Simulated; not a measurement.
# Rb6N: one candidate of a structure search, part 3 of 3

The task: take a trial cell of Rb6N to zero force and stress.

DFT PBE, scalar-relativistic, plane waves, PAW.

### 5 Spin check on a coarse mesh

Contents of input.yaml:

```yaml
crystal:
  lattice:
    - [-4.9333304174, 4.9333304174, 4.9333304174]
    - [4.9333304174, -4.9333304174, 4.9333304174]
    - [4.9333304174, 4.9333304174, -4.9333304174]
  atoms:
    - { symbol: Rb, position: [0.0, 0.2875763402, 0.2875763402] }
    - { symbol: Rb, position: [0.0, 0.7124236598, 0.7124236598] }
    - { symbol: Rb, position: [0.2875763402, 0.0, 0.2875763402] }
    - { symbol: Rb, position: [0.7124236598, 0.0, 0.7124236598] }
    - { symbol: Rb, position: [0.2875763402, 0.2875763402, 0.0] }
    - { symbol: Rb, position: [0.7124236598, 0.7124236598, 0.0] }
    - { symbol: "N", position: [0.0, 0.0, 0.0], spin: 1.0 }
basis:
  ecutwfc: 420
kpoints:
  mp_grid: { grid: [4, 4, 4] }
hamiltonian:
  xc: pbe
scf:
  occupations: { method: gaussian, width: 0.1 }
  lower_state_search: "off"
output:
  forces: true
  stress: true
  eigenvalues: true
  populations: true
magnetization:
  spin_polarized: true
```

Run with:

```sh
dft run input.yaml --threads 1 --pin off --max-ram 2048MiB --backend cpu --events-out ev --progress --plain --runs-dir out
```

The log of the run, cut to the lines that bear on the results:

```text
[...]
SCF converged after 23 iterations
Magnetization: 0.2746 μB (29.6373 up, 29.3627 down)
Absolute magnetization: 0.3296 μB (∫|ρ↑−ρ↓|, with the PAW one-centre terms)
Spin contamination: 0.0052 ħ² per cell (⟨S²⟩ above its minimum at these occupations)
[...]
Free energy (F): -19986.209205 eV
[...]
E sigma→0 (E₀):  -19986.194809 eV
Entropy (-TS):   -0.028793 eV (-4.113 meV/atom)
Fermi energy:    2.492008 eV
[...]
       -0.000000      -0.000000       0.152713
  P = ⅓ Tr σ = 0.1527 GPa (1.527 kbar)
--- Band table (eV; the first three rows and the last of 16) ---
[...]
--- Löwdin populations: 7 sites ---
  site symbol       q [e]    m [muB]
     0     Rb      8.6534     0.0118
     1     Rb      8.6534     0.0118
     2     Rb      8.6534     0.0118
     3     Rb      8.6534     0.0118
     4     Rb      8.6534     0.0118
     5     Rb      8.6534     0.0118
     6      N      6.4581     0.1728
  spilling = 0.010530 (of n_electrons = 59.000000)
```

Run time: 39 s. Hardware: 1 thread of Intel Xeon Platinum 8488C (Sapphire Rapids), shared host; peak memory 0.81 GiB.

By site:

| atom | moment in the atom's sphere (μB) | Löwdin electrons |
| --- | --- | --- |
| Rb1 | 0.00 | 8.65 |
| Rb2 | 0.00 | 8.65 |
| Rb3 | 0.00 | 8.65 |
| Rb4 | 0.00 | 8.65 |
| Rb5 | 0.00 | 8.65 |
| Rb6 | 0.00 | 8.65 |
| N7 | 0.14 | 6.46 |

The Löwdin counts miss 0.62 of the 59 electrons, which the atomic orbitals do not span, so they are no charges.

The same cell is solved with trial moments on N. The largest site moment that stays is 0.14 μB and the cell's total 0.27 μB. The workflow keeps spin only above 0.25 μB on a site, so the next run goes without spin.

### 6 Relaxation on the finer mesh

The end of the coarse run is made exact in the group found at a tolerance of 0.06 Å and reduced to its primitive cell.

input.yaml: that of step 5 with these lines changed.

```diff
@@ -12,3 +12,3 @@
     - { symbol: Rb, position: [0.7124236598, 0.7124236598, 0.0] }
-    - { symbol: "N", position: [0.0, 0.0, 0.0], spin: 1.0 }
+    - { symbol: "N", position: [0.0, 0.0, 0.0] }
 basis:
@@ -16,3 +16,3 @@
 kpoints:
-  mp_grid: { grid: [4, 4, 4] }
+  mp_grid: { grid: [6, 6, 6] }
 hamiltonian:
@@ -21,3 +21,2 @@
   occupations: { method: gaussian, width: 0.1 }
-  lower_state_search: "off"
 output:
@@ -26,4 +25,6 @@
   eigenvalues: true
-  populations: true
-magnetization:
-  spin_polarized: true
+relax:
+  adjacent_minimum: "off"
+  f_tol: 0.01
+  max_steps: 80
+  cell: { stress_tol: 0.05 }
```

Run with:

```sh
dft run input.yaml --threads 1 --pin off --max-ram 2048MiB --backend cpu --events-out ev --progress --plain --runs-dir out
```

The log of the run:

```text
Warning: RAYON_NUM_THREADS=1 ignored (pool sized by the plan → 1); use --threads N
[... 9 set-up lines as earlier in the session ...]
Crystal: 7 atoms, lattice volume = 480.265 Å³
Basis set: ecut = 420 eV, 9405 PW (Γ), exchange–correlation on 120×120×120 points (8 copies of the dense FFT grid, shifted against one another)
Bands: 37, of which v1, the nominal top of the filled ones, is band 30 counted from 1 (29 counted from 0)
[... 1 set-up line as earlier in the session ...]
Space group: Im-3m (ITA 229), of the structure as read, at distance tolerance 7.8e-5 Å
k-points: 16 of 216
[... 8 set-up lines as earlier in the session ...]
SCF iter   1: F=—  HF=-19986.472777 eV  |F-HF|=—  |Δ(HF+E_count)|=         —  Δρ=1.96e-2  dr2=5.53e0  ethr=1.77e-3  ⟨swp⟩=10.2  Hψ=2875  notcnv=0
preconditioner: auto → Kerker (q_TF=auto, 1.924 Å⁻¹)  [metal: Δε(μ)=0.030 eV  Ē_g=1.697 eV  σ=0.100 eV  W_gap=0.17  n_scr=54 (ndim 8)  ℏωp=5.1 eV  f_vac=0.000  D(μ)=9.75/eV (n_scr^D=54)]
SCF iter   2: F=—  HF=-19986.236586 eV  |F-HF|=—  |Δ(HF+E_count)|=   2.36e-1  Δρ=7.22e-3  dr2=6.77e-1  ethr=1.77e-3  ⟨swp⟩=1.2  Hψ=731  notcnv=0
SCF iter   3: F=—  HF=-19986.209343 eV  |F-HF|=—  |Δ(HF+E_count)|=   2.72e-2  Δρ=1.19e-3  dr2=1.89e-2  ethr=1.15e-3  ⟨swp⟩=1.9  Hψ=607  notcnv=0  defer=1
SCF iter   4: F=—  HF=-19986.215358 eV  |F-HF|=—  |Δ(HF+E_count)|=   6.02e-3  Δρ=6.75e-4  dr2=5.12e-3  ethr=3.20e-5  ⟨swp⟩=2.0  Hψ=639  notcnv=0  defer=1
SCF iter   5: F=—  HF=-19986.215435 eV  |F-HF|=—  |Δ(HF+E_count)|=   7.69e-5  Δρ=8.78e-5  dr2=1.68e-4  ethr=8.67e-6  ⟨swp⟩=2.0  Hψ=642  notcnv=0  defer=1
SCF iter   6: F=—  HF=-19986.215496 eV  |F-HF|=—  |Δ(HF+E_count)|=   6.11e-5  Δρ=3.74e-5  dr2=3.48e-5  ethr=2.85e-7  ⟨swp⟩=2.2  Hψ=742  notcnv=0  defer=1
SCF iter   7: F=—  HF=-19986.215790 eV  |F-HF|=—  |Δ(HF+E_count)|=   2.94e-4  Δρ=3.44e-5  dr2=2.05e-5  ethr=5.90e-8  ⟨swp⟩=3.0  Hψ=989  notcnv=0  defer=15
SCF iter   8: F=—  HF=-19986.215789 eV  |F-HF|=—  |Δ(HF+E_count)|=   1.05e-6  Δρ=1.20e-5  dr2=3.21e-6  ethr=3.47e-8  ⟨swp⟩=1.0  Hψ=571  notcnv=0  defer=15
SCF iter   9: F=—  HF=-19986.215789 eV  |F-HF|=—  |Δ(HF+E_count)|=   1.67e-7  Δρ=1.88e-6  dr2=1.10e-7  ethr=5.44e-9  ⟨swp⟩=1.2  Hψ=577  notcnv=0  defer=15
SCF iter  10: F=-19986.215789 eV  HF=-19986.215789 eV  |F-HF|=1.39e-9  |Δ(HF+E_count)|=   5.03e-9  Δρ=9.11e-7  dr2=6.86e-9  ethr=1.69e-10  ⟨swp⟩=12.4  Hψ=2908  notcnv=0
SCF 1 converged in 10 iterations: F = -19986.215789 eV  dr2 = 6.86e-9
relax step   1: F+E_penalty+E_count = -19986.21578917 eV  Δ(F+E_penalty+E_count) = +0.000e0 eV  max|allowed force component| = 4.469e-3 eV/Å  Δτ_max = 0.0000 Å  P = +0.152 GPa  Ω = 480.265 Å³  (10 SCF iters, dr2 threshold 1.00e-7 eV, accepted)
Crystal: 7 atoms, lattice volume = 490.215 Å³
Basis set: ecut = 420 eV, 9597 PW (Γ), exchange–correlation on 120×120×120 points (8 copies of the dense FFT grid, shifted against one another)
[... 2 set-up lines as earlier in the session ...]
iter 1 solved again at ethr=1.01e-5 eV; its pass at ethr=3.10e-3 eV (dr2=5.95e-3 eV) is discarded
SCF iter   1: F=—  HF=-19986.221317 eV  |F-HF|=—  |Δ(HF+E_count)|=         —  Δρ=7.83e-4  dr2=5.74e-3  ethr=1.01e-5  ⟨swp⟩=1.7  Hψ=2879  notcnv=0
preconditioner: auto → Kerker (q_TF=auto, 1.917 Å⁻¹)  [metal: Δε(μ)=0.071 eV  Ē_g=1.920 eV  σ=0.100 eV  W_gap=0.38  n_scr=54 (ndim 8)  ℏωp=5.0 eV  f_vac=0.000  D(μ)=6.08/eV (n_scr^D=18)]
SCF iter   2: F=—  HF=-19986.220973 eV  |F-HF|=—  |Δ(HF+E_count)|=   3.45e-4  Δρ=3.10e-4  dr2=7.53e-4  ethr=9.73e-6  ⟨swp⟩=1.1  Hψ=595  notcnv=0
SCF iter   3: F=—  HF=-19986.220926 eV  |F-HF|=—  |Δ(HF+E_count)|=   4.69e-5  Δρ=6.35e-5  dr2=5.35e-5  ethr=1.28e-6  ⟨swp⟩=2.0  Hψ=651  notcnv=0
SCF iter   4: F=—  HF=-19986.221199 eV  |F-HF|=—  |Δ(HF+E_count)|=   2.73e-4  Δρ=2.63e-5  dr2=7.16e-6  ethr=9.08e-8  ⟨swp⟩=2.1  Hψ=682  notcnv=0
SCF iter   5: F=—  HF=-19986.221199 eV  |F-HF|=—  |Δ(HF+E_count)|=   4.97e-7  Δρ=1.84e-5  dr2=3.12e-6  ethr=1.21e-8  ⟨swp⟩=3.0  Hψ=1013  notcnv=0
SCF iter   6: F=—  HF=-19986.221199 eV  |F-HF|=—  |Δ(HF+E_count)|=   4.14e-8  Δρ=7.37e-6  dr2=5.05e-7  ethr=5.29e-9  ⟨swp⟩=1.1  Hψ=595  notcnv=0
SCF iter   7: F=-19986.221199 eV  HF=-19986.221199 eV  |F-HF|=4.68e-9  |Δ(HF+E_count)|=   6.29e-8  Δρ=1.11e-6  dr2=1.90e-8  ethr=9.79e-11  ⟨swp⟩=4.1  Hψ=2480  notcnv=0
SCF 2 converged in 7 iterations: F = -19986.221199 eV  dr2 = 1.90e-8
relax step   2: F+E_penalty+E_count = -19986.22119922 eV  Δ(F+E_penalty+E_count) = -5.410e-3 eV  max|allowed force component| = 1.972e-2 eV/Å  Δτ_max = 0.0170 Å  P = +0.100 GPa  Ω = 490.215 Å³  energy of the carried Pulay correction = -1.124e-3 eV  (7 SCF iters, dr2 threshold 5.78e-8 eV, accepted)
Crystal: 7 atoms, lattice volume = 504.090 Å³
Basis set: ecut = 420 eV, 9909 PW (Γ), exchange–correlation on 120×120×120 points (8 copies of the dense FFT grid, shifted against one another)
iter 1 solved again at ethr=1.22e-4 eV; its pass at ethr=3.10e-3 eV (dr2=7.20e-2 eV) is discarded
SCF iter   1: F=—  HF=-19986.225196 eV  |F-HF|=—  |Δ(HF+E_count)|=         —  Δρ=2.25e-3  dr2=6.90e-2  ethr=1.22e-4  ⟨swp⟩=1.0  Hψ=2743  notcnv=0
preconditioner: auto → Kerker (q_TF=auto, 1.908 Å⁻¹)  [metal: Δε(μ)=0.024 eV  Ē_g=1.854 eV  σ=0.100 eV  W_gap=0.13  n_scr=54 (ndim 8)  ℏωp=5.0 eV  f_vac=0.000  D(μ)=6.89/eV (n_scr^D=42)]
SCF iter   2: F=—  HF=-19986.221379 eV  |F-HF|=—  |Δ(HF+E_count)|=   3.82e-3  Δρ=7.76e-4  dr2=9.09e-3  ethr=1.17e-4  ⟨swp⟩=1.1  Hψ=595  notcnv=0
SCF iter   3: F=—  HF=-19986.220911 eV  |F-HF|=—  |Δ(HF+E_count)|=   4.68e-4  Δρ=9.51e-5  dr2=1.17e-4  ethr=1.54e-5  ⟨swp⟩=2.0  Hψ=635  notcnv=0
SCF iter   4: F=—  HF=-19986.220947 eV  |F-HF|=—  |Δ(HF+E_count)|=   3.57e-5  Δρ=4.26e-5  dr2=1.27e-5  ethr=1.98e-7  ⟨swp⟩=2.1  Hψ=975  notcnv=0
SCF iter   5: F=—  HF=-19986.221226 eV  |F-HF|=—  |Δ(HF+E_count)|=   2.79e-4  Δρ=1.25e-5  dr2=2.76e-6  ethr=2.16e-8  ⟨swp⟩=2.0  Hψ=659  notcnv=0
SCF iter   6: F=—  HF=-19986.221227 eV  |F-HF|=—  |Δ(HF+E_count)|=   9.44e-7  Δρ=4.14e-6  dr2=1.96e-7  ethr=4.68e-9  ⟨swp⟩=3.0  Hψ=994  notcnv=0
SCF iter   7: F=-19986.221227 eV  HF=-19986.221227 eV  |F-HF|=3.90e-9  |Δ(HF+E_count)|=   2.05e-7  Δρ=1.22e-6  dr2=2.24e-8  ethr=4.20e-11  ⟨swp⟩=7.8  Hψ=2697  notcnv=0
SCF 3 converged in 7 iterations: F = -19986.221227 eV  dr2 = 2.24e-8
relax step   3: F+E_penalty+E_count = -19986.22122705 eV  Δ(F+E_penalty+E_count) = -2.784e-5 eV  max|allowed force component| = 3.891e-2 eV/Å  Δτ_max = 0.0012 Å  P = -0.058 GPa  Ω = 504.090 Å³  energy of the carried Pulay correction = -2.653e-3 eV  (7 SCF iters, dr2 threshold 2.48e-8 eV, accepted)
Crystal: 7 atoms, lattice volume = 502.347 Å³
iter 1 solved again at ethr=4.89e-5 eV; its pass at ethr=3.10e-3 eV (dr2=2.89e-2 eV) is discarded
SCF iter   1: F=—  HF=-19986.224602 eV  |F-HF|=—  |Δ(HF+E_count)|=         —  Δρ=1.52e-3  dr2=2.87e-2  ethr=4.89e-5  ⟨swp⟩=1.0  Hψ=2343  notcnv=0
preconditioner: auto → Kerker (q_TF=auto, 1.909 Å⁻¹)  [metal: Δε(μ)=0.080 eV  Ē_g=1.920 eV  σ=0.100 eV  W_gap=0.43  n_scr=54 (ndim 8)  ℏωp=5.0 eV  f_vac=0.000  D(μ)=5.94/eV (n_scr^D=18)]
SCF iter   2: F=—  HF=-19986.222819 eV  |F-HF|=—  |Δ(HF+E_count)|=   1.78e-3  Δρ=4.98e-4  dr2=3.39e-3  ethr=4.86e-5  ⟨swp⟩=1.1  Hψ=596  notcnv=0
SCF iter   3: F=—  HF=-19986.222675 eV  |F-HF|=—  |Δ(HF+E_count)|=   1.44e-4  Δρ=1.04e-4  dr2=6.29e-5  ethr=5.75e-6  ⟨swp⟩=2.0  Hψ=651  notcnv=0
SCF iter   4: F=—  HF=-19986.222982 eV  |F-HF|=—  |Δ(HF+E_count)|=   3.07e-4  Δρ=1.15e-4  dr2=1.47e-4  ethr=1.07e-7  ⟨swp⟩=2.0  Hψ=968  notcnv=0
SCF iter   5: F=—  HF=-19986.222973 eV  |F-HF|=—  |Δ(HF+E_count)|=   9.46e-6  Δρ=6.62e-6  dr2=7.61e-7  ethr=1.07e-7  ⟨swp⟩=2.0  Hψ=679  notcnv=0
SCF iter   6: F=—  HF=-19986.222973 eV  |F-HF|=—  |Δ(HF+E_count)|=   7.32e-9  Δρ=4.42e-6  dr2=2.16e-7  ethr=1.60e-10  ⟨swp⟩=7.8  Hψ=2693  notcnv=0
SCF iter   7: F=-19986.222973 eV  HF=-19986.222973 eV  |F-HF|=3.18e-9  |Δ(HF+E_count)|=   1.58e-9  Δρ=7.82e-7  dr2=5.15e-9  ethr=1.60e-10  ⟨swp⟩=5.0  Hψ=2047  notcnv=0
SCF 4 converged in 7 iterations: F = -19986.222973 eV  dr2 = 5.15e-9
relax step   4: F+E_penalty+E_count = -19986.22297273 eV  Δ(F+E_penalty+E_count) = -1.746e-3 eV  max|allowed force component| = 2.103e-4 eV/Å  Δτ_max = 0.0104 Å  P = -0.001 GPa  Ω = 502.347 Å³  energy of the carried Pulay correction = -2.463e-3 eV  (7 SCF iters, dr2 threshold 9.46e-8 eV, accepted)
[... 1 set-up line as earlier in the session ...]
iter 1 solved again at ethr=1.99e-7 eV; its pass at ethr=3.10e-3 eV (dr2=1.17e-4 eV) is discarded
SCF iter   1: F=—  HF=-19986.225707 eV  |F-HF|=—  |Δ(HF+E_count)|=         —  Δρ=5.77e-5  dr2=7.79e-6  ethr=1.99e-7  ⟨swp⟩=4.8  Hψ=4758  notcnv=0
preconditioner: auto → Kerker (q_TF=auto, 1.909 Å⁻¹)  [metal: Δε(μ)=0.061 eV  Ē_g=1.896 eV  σ=0.100 eV  W_gap=0.33  n_scr=54 (ndim 8)  ℏωp=5.0 eV  f_vac=0.000  D(μ)=6.28/eV (n_scr^D=18)]
SCF iter   2: F=—  HF=-19986.225718 eV  |F-HF|=—  |Δ(HF+E_count)|=   1.11e-5  Δρ=2.66e-5  dr2=8.75e-7  ethr=1.32e-8  ⟨swp⟩=2.0  Hψ=679  notcnv=0
SCF iter   3: F=—  HF=-19986.226025 eV  |F-HF|=—  |Δ(HF+E_count)|=   3.07e-4  Δρ=3.92e-6  dr2=3.05e-8  ethr=1.48e-9  ⟨swp⟩=2.0  Hψ=967  notcnv=0
SCF iter   4: F=—  HF=-19986.226025 eV  |F-HF|=—  |Δ(HF+E_count)|=   9.78e-8  Δρ=3.71e-7  dr2=1.63e-9  ethr=5.17e-11  ⟨swp⟩=2.1  Hψ=974  notcnv=0
SCF iter   5: F=—  HF=-19986.226025 eV  |F-HF|=—  |Δ(HF+E_count)|=  4.00e-10  Δρ=1.47e-7  dr2=5.84e-10  ethr=2.77e-12  ⟨swp⟩=1.9  Hψ=892  notcnv=0
SCF iter   6: F=-19986.226025 eV  HF=-19986.226025 eV  |F-HF|=1.46e-11  |Δ(HF+E_count)|=  3.64e-12  Δρ=8.45e-8  dr2=4.26e-11  ethr=1.00e-12  ⟨swp⟩=6.7  Hψ=3061  notcnv=0
SCF 5 converged in 6 iterations: F = -19986.226025 eV  dr2 = 4.26e-11
relax step   5: F+E_penalty+E_count = -19986.22602542 eV  Δ(F+E_penalty+E_count) = -3.053e-3 eV  max|allowed force component| = 1.868e-4 eV/Å  Δτ_max = 0.0000 Å  P = +0.008 GPa  Ω = 502.347 Å³  stress off target by 8.09e-3 GPa  SCF on the basis re-selected at this cell (its energy is not comparable with the rows above)  (6 SCF iters)
basis re-selected at this cell: Δ(F+E_penalty+E_count) = -3.053e-3 eV, ΔP = +0.009 GPa vs the last step (what re-selecting the basis moved, of the pressure what is left beyond the Pulay correction that the steps carried, after the strain that the cell walked since its last selection, with what the two solves' SCF thresholds leave and, on support functions, any second-order correction that the steps lacked; it is no measure of the basis error at this ecutwfc). This SCF's stress stands 8.09e-3 GPa from its target on what of the cell is left free (relax.cell.stress_tol is 5.00e-2 GPa) and its largest allowed force component is 1.87e-4 eV/Å (relax.f_tol is 1.00e-2 eV/Å): within both
SCF converged after 6 iterations
Free energy (F): -19986.226025 eV
Harris-Foulkes:  -19986.226025 eV  (|F-HF|=1.46e-11)
Internal energy: -19986.194580 eV  (E = F + TS)
E sigma→0 (E₀):  -19986.210303 eV
Entropy (-TS):   -0.031445 eV (-4.492 meV/atom)
Fermi energy:    2.238513 eV
--- Per-component energies (eV) ---
  E_band       = -685.097290
  E_kinetic    = 1274.463051
  E_local      = -5114.233610  (includes V_loc(G=0)·N_el)
  E_nonlocal   = 1086.848339
  E_hartree    = 1598.957447
  E_xc         = -838.330104
  E_vxc        = -890.889864  (∫ρ·V_xc dr)
  E_paw        = -15834.032881  (= ΣΔE_a)
  E_vpaw       = -239.200083  (= ΣTr[D̂ρ^β])
  E_aug_tail   = 0.000080  (compensation charges beyond the density's cutoff)
  E_ewald      = -2159.866901
  E_smearing   = -0.031445  (= −TS)
  E_closure    = -0.000000  (closes the sum)
  Σ components = -19986.226025   (vs F -19986.226025, Δ=0.00e0)
--- Forces (eV/Å), atoms counted from 1 ---
  atom   1  Rb     0.00018682    -0.00000000    -0.00000000
  atom   2  Rb    -0.00018682     0.00000000    -0.00000000
  atom   3  Rb     0.00000000     0.00018682     0.00000000
  atom   4  Rb    -0.00000000    -0.00018682    -0.00000000
  atom   5  Rb    -0.00000000    -0.00000000     0.00018682
  atom   6  Rb    -0.00000000    -0.00000000    -0.00018682
  atom   7  N     -0.00000000     0.00000000     0.00000000
  max |Σ_I F_I| component: 1.99e-17 eV/Å
--- Stress (GPa, compression-positive) ---
        0.008086      -0.000000       0.000000
        0.000000       0.008086      -0.000000
       -0.000000       0.000000       0.008086
  P = ⅓ Tr σ = 0.0081 GPa (0.081 kbar)
--- Band table (eV; the first three rows and the last of 16) ---
  k-point 0: bands = ["-26.1408", "-26.1107", "-26.1107", "-26.1107", "-26.1047", "-26.1047", "-10.8375", "-10.3942", "-10.3942", "-10.3942", "-10.3678", "-10.3678", "-10.3678", "-10.2884", "-10.2884", "-10.2884", "-10.1849", "-10.1849", "-10.1849", "-10.0672", "-10.0672", "-10.0203", "-10.0203", "-10.0203", "-8.2562", "0.6868", "1.6728", "1.6728", "1.6728", "3.3461", "3.3461", "3.3461", "3.4636", "3.4636", "3.4636", "3.8435", "3.8435"]
  k-point 1: bands = ["-26.1400", "-26.1127", "-26.1123", "-26.1107", "-26.1040", "-26.1027", "-10.8259", "-10.3977", "-10.3974", "-10.3934", "-10.3729", "-10.3729", "-10.3666", "-10.2859", "-10.2838", "-10.2831", "-10.1883", "-10.1868", "-10.1867", "-10.0874", "-10.0794", "-10.0234", "-10.0202", "-9.9931", "-8.2476", "0.7673", "1.6329", "1.6674", "1.6691", "2.8831", "3.1468", "3.2664", "3.3106", "3.4800", "3.7573", "3.8498", "4.0318"]
  k-point 2: bands = ["-26.1381", "-26.1153", "-26.1152", "-26.1107", "-26.1031", "-26.1001", "-10.8007", "-10.4040", "-10.4030", "-10.3920", "-10.3845", "-10.3831", "-10.3641", "-10.2799", "-10.2753", "-10.2726", "-10.1958", "-10.1907", "-10.1907", "-10.1080", "-10.1070", "-10.0258", "-10.0201", "-9.9596", "-8.2307", "0.9782", "1.5546", "1.6463", "1.6610", "2.3539", "2.9961", "3.1126", "3.1951", "3.3608", "3.8213", "4.1658", "4.1795"]
  k-point 15: bands = ["-26.1403", "-26.1107", "-26.1107", "-26.1107", "-26.1050", "-26.1050", "-10.8335", "-10.3902", "-10.3902", "-10.3902", "-10.3807", "-10.3807", "-10.3807", "-10.2736", "-10.2736", "-10.2736", "-10.1873", "-10.1873", "-10.1873", "-10.0708", "-10.0708", "-10.0240", "-10.0240", "-10.0240", "-8.2529", "1.6313", "1.6313", "1.6313", "2.0839", "2.0839", "2.4255", "2.4255", "2.4255", "3.3880", "3.6688", "4.8431", "4.8431"]
--- Relaxed structure (4 steps of the walk, 4 accepted, 1 SCFs on fresh bases) ---
  F+E_penalty+E_count = -19986.22602542 eV   max|allowed force component| = 1.868e-4 eV/Å   (the final SCF, on the basis selected at the relaxed cell)
  cell:  # Å, volume = 502.3466 Å³
    - [-5.0078097902283485, 5.0078097902283485, 5.0078097902283485]
    - [5.0078097902283485, -5.0078097902283485, 5.0078097902283485]
    - [5.0078097902283485, 5.0078097902283485, -5.0078097902283485]
  atoms:
    - { symbol: Rb, position: [2.5116667490099645e-20, 0.2849292340334046, 0.2849292340334046] }
    - { symbol: Rb, position: [2.5116667490098808e-20, 0.7150707659665951, 0.7150707659665951] }
    - { symbol: Rb, position: [0.2849292340334046, 1.004666699603973e-19, 0.2849292340334046] }
    - { symbol: Rb, position: [0.7150707659665951, 1.0046666996039796e-19, 0.7150707659665951] }
    - { symbol: Rb, position: [0.2849292340334046, 0.2849292340334046, 1.0046666996039754e-19] }
    - { symbol: Rb, position: [0.7150707659665951, 0.7150707659665951, 1.0046666996039763e-19] }
    - { symbol: N, position: [2.5116667490099353e-20, 1.0046666996039742e-19, 1.0046666996039737e-19] }
```

Wall time 83 s (1 thread of Intel Xeon Platinum 8488C (Sapphire Rapids), shared host); peak memory 0.75 GiB.

Relaxation path:

```
step  E - E(step 1) (eV/cell)  largest force component (eV/Å)  pressure (GPa)  volume (Å³)
   1                   0.0000                          0.0045            0.15       480.26
   2                  -0.0054                          0.0197            0.10       490.21
   3                  -0.0054                          0.0389           -0.06       504.09
   4                  -0.0072                          0.0002            0.00       502.35
   5                  -0.0102                          0.0002            0.01       502.35
```

Step 1 is the start. Step 5 repeats the geometry before it on a plane-wave basis chosen anew for that cell, so its energy need not be comparable with the rows above.

Lengths and angles in the start's conventional setting:

|  | before | after | change |
| --- | --- | --- | --- |
| a (Å) | 9.867 | 10.016 | +1.5 % |
| b (Å) | 9.867 | 10.016 | +1.5 % |
| c (Å) | 9.867 | 10.016 | +1.5 % |
| volume (Å³/atom) | 68.61 | 71.76 | +4.6 % |
| shortest distance (Å) | 2.837 | 2.854 | +0.6 % |
| space group (0.01 Å) | Im-3m | Im-3m | same |

Forces and stress were held to the start's 48 operations: a distortion of lower symmetry was not tested.

### 7 Results

This closing draws on all 3 parts. Changes of volume or cell count from the first structure of part 1.

| quantity | value |
| --- | --- |
| symmetry at the end (tolerance 0.05 Å) | space group Im-3m (No. 229) |
| conventional cell | a = 10.016 Å, b = 10.016 Å, c = 10.016 Å, α = 90.00°, β = 90.00°, γ = 90.00° |
| volume | 71.76 Å³/atom |
| energy over the elements (uncorrected; H, N, O, F and Cl as molecules) | +0.27 eV/atom |
| gap on the mesh | none (metal) |

In words: The space group Im-3m (No. 229) is kept, and the volume per atom grows by 41.2 % from the first guess. The formation energy is positive, so the separate elements lie lower. No finished test with a distortion of lower symmetry is shown, so the end may be a saddle point. Some metallic runs here have no spin polarisation while others do, so their energies compare only roughly. Other magnetic orders were not searched.
